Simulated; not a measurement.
# AsP: symmetry broken, then relaxed, part 4 of 4

This session takes AsP and sets out to relax the cell, break the symmetry and see whether a relaxation comes back and disturb the structure and relax it again.

DFT PBEsol, scalar-relativistic, plane waves, PAW. Earlier steps stand in the parts before.

### Step 11. Relaxing from there

File input.yaml:

```yaml
crystal:
  lattice:
    - [1.824742393, 1.0715241485, 3.1465948581]
    - [-1.843429738, 1.0804346475, 3.1543045788]
    - [-0.0016269539, -2.1034893286, 3.1345189881]
  atoms:
    - { symbol: P, position: [0.7662408933, 0.7688500025, 0.7724461088] }
    - { symbol: As, position: [0.2337591067, 0.2311499975, 0.2275538912] }
basis:
  ecutwfc: 420
kpoints:
  mp_grid: { grid: [12, 12, 12] }
hamiltonian:
  xc: pbesol
scf:
  occupations: { method: gaussian, width: 0.15 }
output:
  forces: true
  stress: true
  eigenvalues: true
relax:
  adjacent_minimum: "off"
  f_tol: 0.01
  max_steps: 80
  cell: { stress_tol: 0.1 }
```

Launch:

```sh
$ dft run input.yaml --threads 1 --pin off --max-ram 2560MiB --backend cpu --events-out ev --progress --plain --runs-dir out
```

The log of the run:

```text
Warning: RAYON_NUM_THREADS=1 ignored (pool sized by the plan → 1); use --threads N
Engine: dft, aarch64-unknown-linux-gnu
Pseudopotentials: kind: paw
Pseudopotential: P, paw, valence charge 5, recommended cutoff 420 eV (normal), P.paw
Pseudopotential: As, paw, valence charge 15, recommended cutoff 420 eV (normal), As.paw
Functional definition: PBEsol
  exchange = pbesol_x
  correlation = pbesol_c
Crystal: 2 atoms, lattice volume = 36.680 Å³
Basis set: ecut = 420 eV, 715 PW (Γ), exchange–correlation on 54×54×54 points (8 copies of the dense FFT grid, shifted against one another)
Bands: 14, of which v1, the nominal top of the filled ones, is band 10 counted from 1 (9 counted from 0)
Symmetry: 1 space group operations
Space group: P1 (ITA 1), of the structure as read, at distance tolerance 3.3e-5 Å
k-points: 868 of 1728 (time reversal used)
Non-local potential: P, projectors of the file, l = 0: 2, l = 1: 2, l = 2: 2
Non-local potential: As, projectors of the file, l = 0: 2, l = 1: 2, l = 2: 3, l = 3: 1
PAW form: soft (Blöchl's): semilocal exchange-correlation on the pseudo side does not see the compensation charge
PAW frozen core: P, regenerated for the run's functional, and the local potential with it (the file was generated under x = pbe(κ = 0.804, μ = 0.2195149727645171), c = pbe(β = 0.06672455060314922))
PAW frozen core: As, regenerated for the run's functional, and the local potential with it (the file was generated under x = pbe(κ = 0.804, μ = 0.2195149727645171), c = pbe(β = 0.06672455060314922))
PAW one-centre angular grid: P, 110 points (default); XC on 64 Gauss nodes
PAW one-centre angular grid: As, 590 points (default); XC on 64 Gauss nodes
Initial density: superposition of atomic densities (neutral atoms: chi_scale 0, normalization atom), corrected by the library's trained network
Initial wavefunctions: pseudopotential atomic-orbital guess
Functional: x = pbesol(κ = 0.804, μ = 0.12345679012345678), c = pbesol(β = 0.046)
SCF iter   1: F=—  HF=-5552.998508 eV  |F-HF|=—  |Δ(HF+E_count)|=         —  Δρ=3.16e-3  dr2=5.38e-3  ethr=1.77e-3  ⟨swp⟩=5.8  Hψ=71783  notcnv=0
preconditioner: auto → Kerker (q_TF=auto, 2.466 Å⁻¹)  [metal: Δε(μ)=0.034 eV  Ē_g=10.510 eV  σ=0.150 eV  W_gap=0.13  n_scr=14 (ndim 8)  ℏωp=19.4 eV  f_vac=0.000  D(μ)=0.14/eV (n_scr^D=0)]
SCF iter   2: F=—  HF=-5552.996450 eV  |F-HF|=—  |Δ(HF+E_count)|=   2.06e-3  Δρ=1.57e-3  dr2=1.34e-3  ethr=2.69e-5  ⟨swp⟩=1.9  Hψ=21352  notcnv=0
SCF iter   3: F=—  HF=-5552.996126 eV  |F-HF|=—  |Δ(HF+E_count)|=   3.24e-4  Δρ=2.79e-4  dr2=2.64e-5  ethr=6.68e-6  ⟨swp⟩=2.0  Hψ=14859  notcnv=0
SCF iter   4: F=—  HF=-5552.996123 eV  |F-HF|=—  |Δ(HF+E_count)|=   2.69e-6  Δρ=1.07e-4  dr2=5.58e-6  ethr=1.32e-7  ⟨swp⟩=2.9  Hψ=21347  notcnv=0
SCF iter   5: F=—  HF=-5552.996123 eV  |F-HF|=—  |Δ(HF+E_count)|=   3.23e-7  Δρ=3.43e-5  dr2=5.42e-7  ethr=2.79e-8  ⟨swp⟩=2.0  Hψ=21214  notcnv=0
SCF iter   6: F=—  HF=-5552.996123 eV  |F-HF|=—  |Δ(HF+E_count)|=   2.86e-7  Δρ=1.36e-5  dr2=1.06e-7  ethr=5.00e-10  ⟨swp⟩=7.5  Hψ=63827  notcnv=0
SCF iter   7: F=-5552.996123 eV  HF=-5552.996123 eV  |F-HF|=2.21e-10  |Δ(HF+E_count)|=  5.55e-10  Δρ=3.74e-6  dr2=8.02e-9  ethr=5.00e-10  ⟨swp⟩=4.0  Hψ=37518  notcnv=0
SCF 1 converged in 7 iterations: F = -5552.996123 eV  dr2 = 8.02e-9
relax step   1: F+E_penalty+E_count = -5552.99612260 eV  Δ(F+E_penalty+E_count) = +0.000e0 eV  max|allowed force component| = 9.197e-2 eV/Å  Δτ_max = 0.0000 Å  P = -0.980 GPa  Ω = 36.680 Å³  (7 SCF iters, dr2 threshold 1.00e-7 eV, accepted)
Crystal: 2 atoms, lattice volume = 36.221 Å³
Basis set: ecut = 420 eV, 701 PW (Γ), exchange–correlation on 54×54×54 points (8 copies of the dense FFT grid, shifted against one another)
Initial density: handed on by an earlier stage of this run
Initial wavefunctions: those handed on with the density
iter 1 solved again at ethr=3.69e-6 eV; its pass at ethr=3.10e-3 eV (dr2=7.38e-4 eV) is discarded
SCF iter   1: F=—  HF=-5553.001741 eV  |F-HF|=—  |Δ(HF+E_count)|=         —  Δρ=1.42e-3  dr2=7.72e-4  ethr=3.69e-6  ⟨swp⟩=2.8  Hψ=92575  notcnv=0
preconditioner: auto → Kerker (q_TF=auto, 2.471 Å⁻¹)  [metal: Δε(μ)=0.050 eV  Ē_g=10.581 eV  σ=0.150 eV  W_gap=0.19  n_scr=14 (ndim 8)  ℏωp=19.5 eV  f_vac=0.000  D(μ)=0.20/eV (n_scr^D=0)]
SCF iter   2: F=—  HF=-5553.001638 eV  |F-HF|=—  |Δ(HF+E_count)|=   1.02e-4  Δρ=8.99e-4  dr2=3.33e-4  ethr=3.69e-6  ⟨swp⟩=1.0  Hψ=12172  notcnv=0
SCF iter   3: F=—  HF=-5553.001566 eV  |F-HF|=—  |Δ(HF+E_count)|=   7.18e-5  Δρ=1.28e-4  dr2=5.83e-6  ethr=1.67e-6  ⟨swp⟩=2.0  Hψ=15331  notcnv=0
SCF iter   4: F=—  HF=-5553.001567 eV  |F-HF|=—  |Δ(HF+E_count)|=   2.05e-7  Δρ=6.14e-5  dr2=1.16e-6  ethr=2.92e-8  ⟨swp⟩=2.0  Hψ=21036  notcnv=0
SCF iter   5: F=-5553.001567 eV  HF=-5553.001567 eV  |F-HF|=1.81e-8  |Δ(HF+E_count)|=   1.40e-8  Δρ=2.07e-5  dr2=1.55e-7  ethr=1.00e-9  ⟨swp⟩=5.7  Hψ=69046  notcnv=0
SCF 2 converged in 5 iterations: F = -5553.001567 eV  dr2 = 1.55e-7
relax step   2: F+E_penalty+E_count = -5553.00156668 eV  Δ(F+E_penalty+E_count) = -5.444e-3 eV  max|allowed force component| = 1.150e-1 eV/Å  Δτ_max = 0.0076 Å  P = +0.175 GPa  Ω = 36.221 Å³  energy of the carried Pulay correction = +8.480e-5 eV  (5 SCF iters, dr2 threshold 2.00e-7 eV, accepted)
Crystal: 2 atoms, lattice volume = 36.406 Å³
iter 1 solved again at ethr=4.33e-7 eV; its pass at ethr=3.10e-3 eV (dr2=8.67e-5 eV) is discarded
SCF iter   1: F=—  HF=-5553.003191 eV  |F-HF|=—  |Δ(HF+E_count)|=         —  Δρ=5.60e-4  dr2=9.60e-5  ethr=4.33e-7  ⟨swp⟩=3.0  Hψ=85601  notcnv=0
preconditioner: auto → Kerker (q_TF=auto, 2.469 Å⁻¹)  [metal: Δε(μ)=0.038 eV  Ē_g=10.559 eV  σ=0.150 eV  W_gap=0.14  n_scr=14 (ndim 8)  ℏωp=19.5 eV  f_vac=0.000  D(μ)=0.16/eV (n_scr^D=0)]
SCF iter   2: F=—  HF=-5553.003175 eV  |F-HF|=—  |Δ(HF+E_count)|=   1.57e-5  Δρ=3.29e-4  dr2=3.55e-5  ethr=4.33e-7  ⟨swp⟩=1.0  Hψ=12152  notcnv=0
SCF iter   3: F=—  HF=-5553.003167 eV  |F-HF|=—  |Δ(HF+E_count)|=   8.24e-6  Δρ=4.21e-5  dr2=6.40e-7  ethr=1.78e-7  ⟨swp⟩=2.1  Hψ=15378  notcnv=0
SCF iter   4: F=-5553.003166 eV  HF=-5553.003167 eV  |F-HF|=1.69e-7  |Δ(HF+E_count)|=   4.51e-8  Δρ=1.95e-5  dr2=1.48e-7  ethr=1.00e-9  ⟨swp⟩=7.6  Hψ=67181  notcnv=0
SCF 3 converged in 4 iterations: F = -5553.003166 eV  dr2 = 1.48e-7
relax step   3: F+E_penalty+E_count = -5553.00316648 eV  Δ(F+E_penalty+E_count) = -1.600e-3 eV  max|allowed force component| = 4.263e-2 eV/Å  Δτ_max = 0.0061 Å  P = -0.055 GPa  Ω = 36.406 Å³  energy of the carried Pulay correction = +5.048e-5 eV  (4 SCF iters, dr2 threshold 2.00e-7 eV, accepted)
Crystal: 2 atoms, lattice volume = 36.493 Å³
Basis set: ecut = 420 eV, 709 PW (Γ), exchange–correlation on 54×54×54 points (8 copies of the dense FFT grid, shifted against one another)
iter 1 solved again at ethr=1.65e-6 eV; its pass at ethr=3.10e-3 eV (dr2=3.31e-4 eV) is discarded
SCF iter   1: F=—  HF=-5553.003561 eV  |F-HF|=—  |Δ(HF+E_count)|=         —  Δρ=1.21e-3  dr2=3.36e-4  ethr=1.65e-6  ⟨swp⟩=2.9  Hψ=85999  notcnv=0
preconditioner: auto → Kerker (q_TF=auto, 2.468 Å⁻¹)  [metal: Δε(μ)=0.033 eV  Ē_g=10.560 eV  σ=0.150 eV  W_gap=0.12  n_scr=14 (ndim 8)  ℏωp=19.4 eV  f_vac=0.000  D(μ)=0.16/eV (n_scr^D=0)]
SCF iter   2: F=—  HF=-5553.003518 eV  |F-HF|=—  |Δ(HF+E_count)|=   4.30e-5  Δρ=7.29e-4  dr2=1.31e-4  ethr=1.65e-6  ⟨swp⟩=1.0  Hψ=12160  notcnv=0
SCF iter   3: F=—  HF=-5553.003491 eV  |F-HF|=—  |Δ(HF+E_count)|=   2.71e-5  Δρ=7.43e-5  dr2=2.07e-6  ethr=6.55e-7  ⟨swp⟩=2.2  Hψ=16147  notcnv=0
SCF iter   4: F=—  HF=-5553.003490 eV  |F-HF|=—  |Δ(HF+E_count)|=   7.37e-7  Δρ=3.57e-5  dr2=4.68e-7  ethr=1.03e-8  ⟨swp⟩=2.0  Hψ=20882  notcnv=0
SCF iter   5: F=-5553.003490 eV  HF=-5553.003490 eV  |F-HF|=1.05e-8  |Δ(HF+E_count)|=   1.56e-7  Δρ=1.20e-5  dr2=5.58e-8  ethr=5.68e-10  ⟨swp⟩=7.2  Hψ=63340  notcnv=0
SCF 4 converged in 5 iterations: F = -5553.003490 eV  dr2 = 5.58e-8
relax step   4: F+E_penalty+E_count = -5553.00348987 eV  Δ(F+E_penalty+E_count) = -3.234e-4 eV  max|allowed force component| = 2.966e-2 eV/Å  Δτ_max = 0.0131 Å  P = +0.149 GPa  Ω = 36.493 Å³  energy of the carried Pulay correction = +3.443e-5 eV  (5 SCF iters, dr2 threshold 1.14e-7 eV, accepted)
Crystal: 2 atoms, lattice volume = 36.517 Å³
iter 1 solved again at ethr=1.19e-7 eV; its pass at ethr=3.10e-3 eV (dr2=2.39e-5 eV) is discarded
SCF iter   1: F=—  HF=-5553.003744 eV  |F-HF|=—  |Δ(HF+E_count)|=         —  Δρ=3.15e-4  dr2=2.62e-5  ethr=1.19e-7  ⟨swp⟩=3.0  Hψ=84116  notcnv=0
preconditioner: auto → Kerker (q_TF=auto, 2.468 Å⁻¹)  [metal: Δε(μ)=0.065 eV  Ē_g=10.549 eV  σ=0.150 eV  W_gap=0.24  n_scr=14 (ndim 8)  ℏωp=19.4 eV  f_vac=0.000  D(μ)=0.16/eV (n_scr^D=0)]
SCF iter   2: F=—  HF=-5553.003739 eV  |F-HF|=—  |Δ(HF+E_count)|=   4.79e-6  Δρ=1.87e-4  dr2=9.93e-6  ethr=1.19e-7  ⟨swp⟩=1.0  Hψ=12164  notcnv=0
SCF iter   3: F=—  HF=-5553.003737 eV  |F-HF|=—  |Δ(HF+E_count)|=   2.49e-6  Δρ=2.74e-5  dr2=3.74e-7  ethr=4.97e-8  ⟨swp⟩=2.7  Hψ=20835  notcnv=0
SCF iter   4: F=-5553.003736 eV  HF=-5553.003736 eV  |F-HF|=7.40e-9  |Δ(HF+E_count)|=   2.77e-7  Δρ=1.57e-5  dr2=8.41e-8  ethr=1.00e-9  ⟨swp⟩=7.1  Hψ=62914  notcnv=0
SCF 5 converged in 4 iterations: F = -5553.003736 eV  dr2 = 8.41e-8
relax step   5: F+E_penalty+E_count = -5553.00373646 eV  Δ(F+E_penalty+E_count) = -2.466e-4 eV  max|allowed force component| = 5.734e-3 eV/Å  Δτ_max = 0.0030 Å  P = -0.071 GPa  Ω = 36.517 Å³  energy of the carried Pulay correction = +3.004e-5 eV  (4 SCF iters, dr2 threshold 2.00e-7 eV, accepted)
Crystal: 2 atoms, lattice volume = 36.477 Å³
Basis set: ecut = 420 eV, 707 PW (Γ), exchange–correlation on 54×54×54 points (8 copies of the dense FFT grid, shifted against one another)
iter 1 solved again at ethr=1.34e-8 eV; its pass at ethr=3.10e-3 eV (dr2=2.68e-6 eV) is discarded
SCF iter   1: F=—  HF=-5553.003769 eV  |F-HF|=—  |Δ(HF+E_count)|=         —  Δρ=1.12e-4  dr2=2.95e-6  ethr=1.34e-8  ⟨swp⟩=3.4  Hψ=87669  notcnv=0
preconditioner: auto → Kerker (q_TF=auto, 2.468 Å⁻¹)  [metal: Δε(μ)=0.081 eV  Ē_g=10.556 eV  σ=0.150 eV  W_gap=0.29  n_scr=14 (ndim 8)  ℏωp=19.4 eV  f_vac=0.000  D(μ)=0.16/eV (n_scr^D=0)]
SCF iter   2: F=—  HF=-5553.003768 eV  |F-HF|=—  |Δ(HF+E_count)|=   4.76e-7  Δρ=6.91e-5  dr2=1.22e-6  ethr=1.34e-8  ⟨swp⟩=1.0  Hψ=12152  notcnv=0
SCF iter   3: F=-5553.003768 eV  HF=-5553.003768 eV  |F-HF|=2.95e-9  |Δ(HF+E_count)|=   1.43e-7  Δρ=6.84e-6  dr2=1.80e-8  ethr=2.71e-10  ⟨swp⟩=5.0  Hψ=63303  notcnv=0
SCF 6 converged in 3 iterations: F = -5553.003768 eV  dr2 = 1.80e-8
relax step   6: F+E_penalty+E_count = -5553.00376796 eV  Δ(F+E_penalty+E_count) = -3.150e-5 eV  max|allowed force component| = 1.913e-4 eV/Å  Δτ_max = 0.0007 Å  P = +0.013 GPa  Ω = 36.477 Å³  energy of the carried Pulay correction = +3.737e-5 eV  (3 SCF iters, dr2 threshold 5.42e-8 eV, accepted)
Initial wavefunctions: pseudopotential atomic-orbital guess (no wavefunctions were taken with the density)
iter 1 solved again at ethr=8.00e-8 eV; its pass at ethr=3.10e-3 eV (dr2=1.60e-5 eV) is discarded
SCF iter   1: F=—  HF=-5553.003754 eV  |F-HF|=—  |Δ(HF+E_count)|=         —  Δρ=2.14e-5  dr2=2.95e-8  ethr=8.00e-8  ⟨swp⟩=3.9  Hψ=106539  notcnv=0
SCF iter   2: F=—  HF=-5553.003754 eV  |F-HF|=—  |Δ(HF+E_count)|=   7.14e-8  Δρ=1.17e-5  dr2=1.18e-8  ethr=1.48e-10  ⟨swp⟩=2.1  Hψ=21038  notcnv=0
SCF iter   3: F=—  HF=-5553.003754 eV  |F-HF|=—  |Δ(HF+E_count)|=   3.88e-8  Δρ=3.66e-6  dr2=2.51e-9  ethr=5.88e-11  ⟨swp⟩=1.9  Hψ=15544  notcnv=0
SCF iter   4: F=—  HF=-5553.003754 eV  |F-HF|=—  |Δ(HF+E_count)|=   2.55e-9  Δρ=9.77e-7  dr2=2.09e-10  ethr=1.25e-11  ⟨swp⟩=2.5  Hψ=21222  notcnv=0
SCF iter   5: F=-5553.003754 eV  HF=-5553.003754 eV  |F-HF|=1.82e-12  |Δ(HF+E_count)|=  2.46e-10  Δρ=9.80e-8  dr2=3.55e-12  ethr=1.00e-12  ⟨swp⟩=6.7  Hψ=52648  notcnv=0
SCF 7 converged in 5 iterations: F = -5553.003754 eV  dr2 = 3.55e-12
relax step   7: F+E_penalty+E_count = -5553.00375403 eV  Δ(F+E_penalty+E_count) = +1.393e-5 eV  max|allowed force component| = 1.831e-4 eV/Å  Δτ_max = 0.0000 Å  P = +0.013 GPa  Ω = 36.477 Å³  stress off target by 2.58e-2 GPa  SCF on the basis re-selected at this cell (its energy is not comparable with the rows above)  (5 SCF iters)
basis re-selected at this cell: Δ(F+E_penalty+E_count) = +1.393e-5 eV, ΔP = +0.000 GPa vs the last step (what re-selecting the basis moved, of the pressure what is left beyond the Pulay correction that the steps carried, after the strain that the cell walked since its last selection, with what the two solves' SCF thresholds leave and, on support functions, any second-order correction that the steps lacked; it is no measure of the basis error at this ecutwfc). This SCF's stress stands 2.58e-2 GPa from its target on what of the cell is left free (relax.cell.stress_tol is 1.00e-1 GPa) and its largest allowed force component is 1.83e-4 eV/Å (relax.f_tol is 1.00e-2 eV/Å): within both
SCF converged after 5 iterations
Free energy (F): -5553.003754 eV
Harris-Foulkes:  -5553.003754 eV  (|F-HF|=1.82e-12)
Internal energy: -5553.001924 eV  (E = F + TS)
E sigma→0 (E₀):  -5553.002839 eV
Entropy (-TS):   -0.001830 eV (-0.915 meV/atom)
Fermi energy:    10.892808 eV
--- Per-component energies (eV) ---
  E_band       = -215.942097
  E_kinetic    = 172.634955
  E_local      = -1811.271432  (includes V_loc(G=0)·N_el)
  E_nonlocal   = -634.052094
  E_hartree    = 986.537959
  E_xc         = -139.911685
  E_vxc        = -140.227560  (∫ρ·V_xc dr)
  E_paw        = -2346.784520  (= ΣΔE_a)
  E_vpaw       = 223.898163  (= ΣTr[D̂ρ^β])
  E_aug_tail   = 0.000011  (compensation charges beyond the density's cutoff)
  E_ewald      = -1781.167643
  E_core_change = 1.012525  (= ΣΔE_core)
  E_smearing   = -0.001830  (= −TS)
  E_closure    = 0.000000  (closes the sum)
  Σ components = -5553.003754   (vs F -5553.003754, Δ=0.00e0)
--- Forces (eV/Å), atoms counted from 1 ---
  atom   1  P     -0.00007222     0.00018315    -0.00015062
  atom   2  As     0.00007222    -0.00018314     0.00015047
  max |Σ_I F_I| component: 1.54e-7 eV/Å
--- Stress (GPa, compression-positive) ---
        0.011551       0.000655       0.001952
        0.000655       0.003632      -0.004620
        0.001952      -0.004620       0.024610
  P = ⅓ Tr σ = 0.0133 GPa (0.133 kbar)
--- Band table (eV; the first three rows and the last of 868) ---
  k-point 0: bands = ["-25.6678", "-25.6678", "-25.6447", "-25.6447", "-25.6365", "-4.9137", "6.4379", "8.2471", "8.4327", "8.4333", "12.8417", "13.9744", "13.9758", "16.8153"]
  k-point 1: bands = ["-25.6678", "-25.6675", "-25.6447", "-25.6447", "-25.6363", "-4.8104", "5.7643", "8.2448", "8.3793", "8.7584", "12.9487", "13.8165", "13.8335", "16.3309"]
  k-point 2: bands = ["-25.6678", "-25.6667", "-25.6449", "-25.6448", "-25.6357", "-4.5018", "4.4420", "8.1610", "8.2480", "9.2644", "12.8177", "13.2797", "13.4419", "16.0028"]
  k-point 867: bands = ["-25.6683", "-25.6683", "-25.6429", "-25.6429", "-25.6355", "-2.8986", "0.2001", "8.7117", "8.7119", "10.4907", "10.8516", "10.8528", "12.6272", "19.6137"]
--- Relaxed structure (6 steps of the walk, 6 accepted, 1 SCFs on fresh bases) ---
  F+E_penalty+E_count = -5553.00375403 eV   max|allowed force component| = 1.831e-4 eV/Å   (the final SCF, on the basis selected at the relaxed cell)
  cell:  # Å, volume = 36.4772 Å³
    - [1.816285472255766, 1.0487329209448064, 3.1914917470755437]
    - [-1.8164467663853348, 1.0488003138259674, 3.191565095421262]
    - [-2.2437004570195068e-5, -2.0974636322107107, 3.191501381087488]
  atoms:
    - { symbol: P, position: [0.7694434351184125, 0.7694526802228723, 0.7694608743287374] }
    - { symbol: As, position: [0.23055656488158752, 0.2305473197771277, 0.23053912567126253] }
```

Wall time 6.2 min (1 thread of Arm Neoverse V1, shared host); peak memory 0.81 GiB.

Step by step:

```csv
step,energy from step 1 (eV/cell),largest force component (eV/Å),pressure (GPa),volume (Å³)
1,0.0000,0.0920,-0.98,36.68
2,-0.0054,0.1150,0.17,36.22
3,-0.0070,0.0426,-0.06,36.41
4,-0.0074,0.0297,0.15,36.49
5,-0.0076,0.0057,-0.07,36.52
6,-0.0076,0.0002,0.01,36.48
7,-0.0076,0.0002,0.01,36.48
```

Step 1 is the start. Step 7 repeats the geometry before it on a plane-wave basis chosen anew for that cell, so its energy need not be comparable with the rows above.

|  | before | after | change |
| --- | --- | --- | --- |
| a (Å) | 3.792 | 3.819 | +0.7 % |
| b (Å) | 3.810 | 3.819 | +0.2 % |
| c (Å) | 3.775 | 3.819 | +1.2 % |
| α (°) | 58.02 | 56.80 | -2.1 % |
| β (°) | 57.90 | 56.80 | -1.9 % |
| γ (°) | 57.70 | 56.80 | -1.6 % |
| volume (Å³/atom) | 18.34 | 18.24 | -0.6 % |
| shortest distance (Å) | 2.418 | 2.428 | +0.4 % |
| space group (0.01 Å) | P1 | R3m | changed |

### Step 12. Outcome

This closing draws on all 4 parts. 

```
                                                                           quantity                                                                       value
                                                        relaxed cell (conventional)  a = 3.634 Å, b = 3.634 Å, c = 9.575 Å, α = 90.00°, β = 90.00°, γ = 120.00°
                                                               space group (0.01 Å)                                                               R3m (No. 160)
                                                                             volume                                                               18.25 Å³/atom
            formation energy (elements from runs with the same settings, not shown)                                                               +0.03 eV/atom
                    cost of the disturbance (symmetry broken, then relaxed, step 8)                                                                3.8 meV/atom
  end of the relaxation, from the reference (symmetry broken, then relaxed, step 8)                                                               -0.0 meV/atom
                          final space group (symmetry broken, then relaxed, step 8)                                       R3m (tolerance 0.05 Å; reference R3m)
                              volume change (symmetry broken, then relaxed, step 8)                                                                     -0.08 %
    step 7, run with n_extra_bands 4, scf.algorithm density_mixing (against step 6)                                                                0.0 meV/atom
step 10, run with ecutrho_ratio 9, accuracy high, ecutwfc left out (against step 9)                                                                0.0 meV/atom
```

**Reading.** The relaxed volume is 6.7 % smaller than at the start. Symmetry broken, then relaxed, step 8: the relaxation returns to the undisturbed structure, within 1.5 meV/atom: a sign of a true local minimum against this disturbance.
